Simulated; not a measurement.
# CH3Cl2OSc: one molecule under many settings, part 2 of 2

Gaussian basis; the settings change from run to run. The steps go on from the part before.

## 9. wB97X/cc-pVTZ

The input, in.yaml:

```yaml
crystal:
  periodic: [false, false, false]
  atoms:
    - {symbol: C, position_ang: [-0.455376, -0.670621, 1.272948]}
    - {symbol: O, position_ang: [-0.030143, -0.042594, 0.105072]}
    - {symbol: Sc, position_ang: [0.514212, 0.757898, -1.434381]}
    - {symbol: Cl, position_ang: [-0.099184, -0.195300, -3.437967]}
    - {symbol: Cl, position_ang: [1.783424, 2.673293, -1.288142]}
    - {symbol: H, position_ang: [-1.102570, -0.002701, 1.849861]}
    - {symbol: H, position_ang: [0.403975, -0.938474, 1.895494]}
    - {symbol: H, position_ang: [-1.014350, -1.581512, 1.037125]}
basis:
  gaussian: {orbitals: cc-pVTZ}
hamiltonian: {xc: {name: wB97X}}
output: {forces: true}
```

The run is started by

```console
dft run in.yaml --threads 4 --pin off --events-out ev --progress --plain --max-ram 10444MiB
```

What it wrote:

```text
Functional definition: wB97X
  name "wB97X"
  cite "Chai & Head-Gordon, J. Chem. Phys. 128, 084106 (2008) doi:10.1063/1.2834918"
  cite "Becke, J. Chem. Phys. 107, 8554 (1997) doi:10.1063/1.475007"
  parameter omega = 0.3/bohr
  parameter cx = 0.157706
  parameter cx1 = 0.726479
  parameter cx2 = 1.04760
  parameter cx3 = -5.70635
  parameter cx4 = 13.2794
  parameter css1 = -4.33879
  parameter css2 = 18.2308
  parameter css3 = -31.7430
  parameter css4 = 17.2901
  parameter cos1 = 2.37031
  parameter cos2 = -11.3995
  parameter cos3 = 6.58405
  parameter cos4 = -3.78132
  # The coefficients of nought are those of the uniform gas.
  exchange = spin_sum(e_x_unif_sr(omega)*poly(b97_u_x, 1 - cx, cx1, cx2, cx3, cx4)) + cx*exact_x_sr(omega)
      + exact_x_lr(omega)
  correlation = spin_sum(e_c_pw_same_spin*poly(b97_u_same, 1, css1, css2, css3, css4))
      + integral(e_c_pw_opposite_spin*poly(b97_u_opposite, 1, cos1, cos2, cos3, cos4))
1573 factors; their error is unknown
328 factors; integrals over basis functions are off by at most 1.6e-4 eV
mean field evaluation 1: about -48879.7767 eV, gradient 5.6e1 eV
mean field evaluation 2: about -48868.0452 eV, gradient 1.0e2 eV
mean field evaluation 4: about -48886.1342 eV, gradient 2.3e0 eV
mean field evaluation 8: about -48886.1522 eV, gradient 6.6e-2 eV
mean field evaluation 16: about -48886.2559 eV, gradient 1.8e-4 eV
mean field -48886.25592768 eV, -1796.5367690477 hartree, gradient 5.9e-5 eV, S^2 0.000000; 0 other end points of the search recorded, 0 dependent functions left out
the calculation of the forces begins
reference -48886.25587397 eV, -1796.5367670742 hartree; 36, 36 occupied and 202, 202 virtual orbitals, 1573 factors
Total energy: -48886.25587397 eV, -1796.5367670742 hartree
Atom 0 at    -0.455376    -0.670621     1.272948 Å, force    -0.114242    -0.166738     0.331285 eV/Å
Atom 1 at    -0.030143    -0.042594     0.105072 Å, force     0.049033     0.071439    -0.140273 eV/Å
Atom 2 at     0.514212     0.757898    -1.434381 Å, force     0.001749     0.003171    -0.001141 eV/Å
Atom 3 at    -0.099184    -0.195300    -3.437967 Å, force    -0.028108    -0.044002    -0.101173 eV/Å
Atom 4 at     1.783424     2.673293    -1.288142 Å, force     0.062610     0.094519     0.002473 eV/Å
Atom 5 at    -1.102570    -0.002701     1.849861 Å, force     0.049236    -0.050098    -0.050001 eV/Å
Atom 6 at     0.403975    -0.938474     1.895494 Å, force    -0.064094     0.020368    -0.053504 eV/Å
Atom 7 at    -1.014350    -1.581512     1.037125 Å, force     0.043815     0.071340     0.012333 eV/Å
Dipole moment:    -0.222130    -0.325963     0.620883 e Å
```

Run time: 16 s. Hardware: 4 threads of Arm Neoverse V1, shared host; peak memory 1 GiB.

Largest force 0.388 eV/Å, dipole 3.53 D.

## 10. wB97/aug-cc-pVDZ

in.yaml, as its differences from that of step 9:

```diff
@@ -12,4 +12,3 @@
 basis:
-  gaussian: {orbitals: cc-pVTZ}
-hamiltonian: {xc: {name: wB97X}}
-output: {forces: true}
+  gaussian: {orbitals: aug-cc-pVDZ}
+hamiltonian: {xc: {name: wB97}}
```

Launched as before.

What it wrote:

```text
Functional definition: wB97
  name "wB97"
  cite "Chai & Head-Gordon, J. Chem. Phys. 128, 084106 (2008) doi:10.1063/1.2834918"
  cite "Becke, J. Chem. Phys. 107, 8554 (1997) doi:10.1063/1.475007"
  parameter omega = 0.4/bohr
  parameter cx1 = 1.13116
  parameter cx2 = -2.74915
  parameter cx3 = 12.0900
  parameter cx4 = -5.71642
  parameter css1 = -2.55352
  parameter css2 = 11.8926
  parameter css3 = -26.9452
  parameter css4 = 17.0927
  parameter cos1 = 3.99051
  parameter cos2 = -17.0066
  parameter cos3 = 1.07292
  parameter cos4 = 8.88211
  # The coefficients of nought are those of the uniform gas.
  exchange = spin_sum(e_x_unif_sr(omega)*poly(b97_u_x, 1, cx1, cx2, cx3, cx4)) + exact_x_lr(omega)
  correlation = spin_sum(e_c_pw_same_spin*poly(b97_u_same, 1, css1, css2, css3, css4))
      + integral(e_c_pw_opposite_spin*poly(b97_u_opposite, 1, cos1, cos2, cos3, cos4))
1750 factors; their error is unknown
819 factors; integrals over basis functions are off by at most 2.5e-5 eV
mean field evaluation 1: about -48878.6453 eV, gradient 5.5e1 eV
mean field evaluation 2: about -48868.2085 eV, gradient 1.0e2 eV
mean field evaluation 4: about -48885.3585 eV, gradient 1.9e0 eV
mean field evaluation 8: about -48885.3756 eV, gradient 5.3e-2 eV
mean field evaluation 16: about -48885.3405 eV, gradient 1.0e-4 eV
mean field -48885.34047301 eV, -1796.5031267093 hartree, gradient 1.0e-5 eV, S^2 0.000000; 0 other end points of the search recorded, 0 dependent functions left out
reference -48885.34044929 eV, -1796.5031258376 hartree; 36, 36 occupied and 150, 150 virtual orbitals, 1750 factors
Total energy: -48885.34044929 eV, -1796.5031258376 hartree
```

Wall time 10 s (4 threads of Arm Neoverse V1, shared host); peak memory 0.62 GiB.

## 11. The runs in one table

```
               level  charge  multiplicity  geometry  functions  energy (eV)     time
  wB97X-V/def2-TZVPD       0             1    shaken        244   -48873.372     12 s
     RPBE/def2-TZVPD       0             1   relaxed        244   -48882.493      9 s
     PBE0/def2-TZVPD       1             2    shaken        244   -48854.330  1.8 min
  wB97X/ANO-RCC-VTZP       0             1   relaxed        229   -49063.078     31 s
          MP2/STO-3G       0             1    shaken         49   -48292.787    0.8 s
       B3LYP/cc-pVTZ       0             1   relaxed        238   -48888.674    7.5 s
r2SCAN50/aug-pcseg-2       0             3    shaken        342   -48872.670  2.8 min
       wB97X/cc-pVTZ       0             1   relaxed        238   -48886.256     16 s
    wB97/aug-cc-pVDZ       0             1   relaxed        186   -48885.340     10 s
```

## 12. Results

What follows sums up all 2 parts.

| quantity | value |
| --- | --- |
| runs | 9 |
| quickest | MP2/STO-3G, 0.8 s |
| slowest | r2SCAN50/aug-pcseg-2, 2.8 min |
| spread of total energies, same state and geometry | 180.6 eV |
| dipole, same state and geometry | 3.44 to 3.53 D |

What this shows: r2SCAN50/aug-pcseg-2 took 208 times as long as MP2/STO-3G. The jobs differ in tasks and options as well as level. The totals spread over 181 eV; they can't be compared across methods or bases. Some of these runs are scalar-relativistic and others not, which shifts the totals of all-electron atoms past neon by eV; core potentials, where a basis has them, take the core out of the total altogether. At the PBE0-D4/def2-TZVP geometry and in the same state, runs without warnings or point charges leave forces up to 0.44 eV/Å (B3LYP/cc-pVTZ), against 23.5 eV/Å where the atoms were moved. At that geometry and state the dipole changes by 3 % between the lowest and highest value.
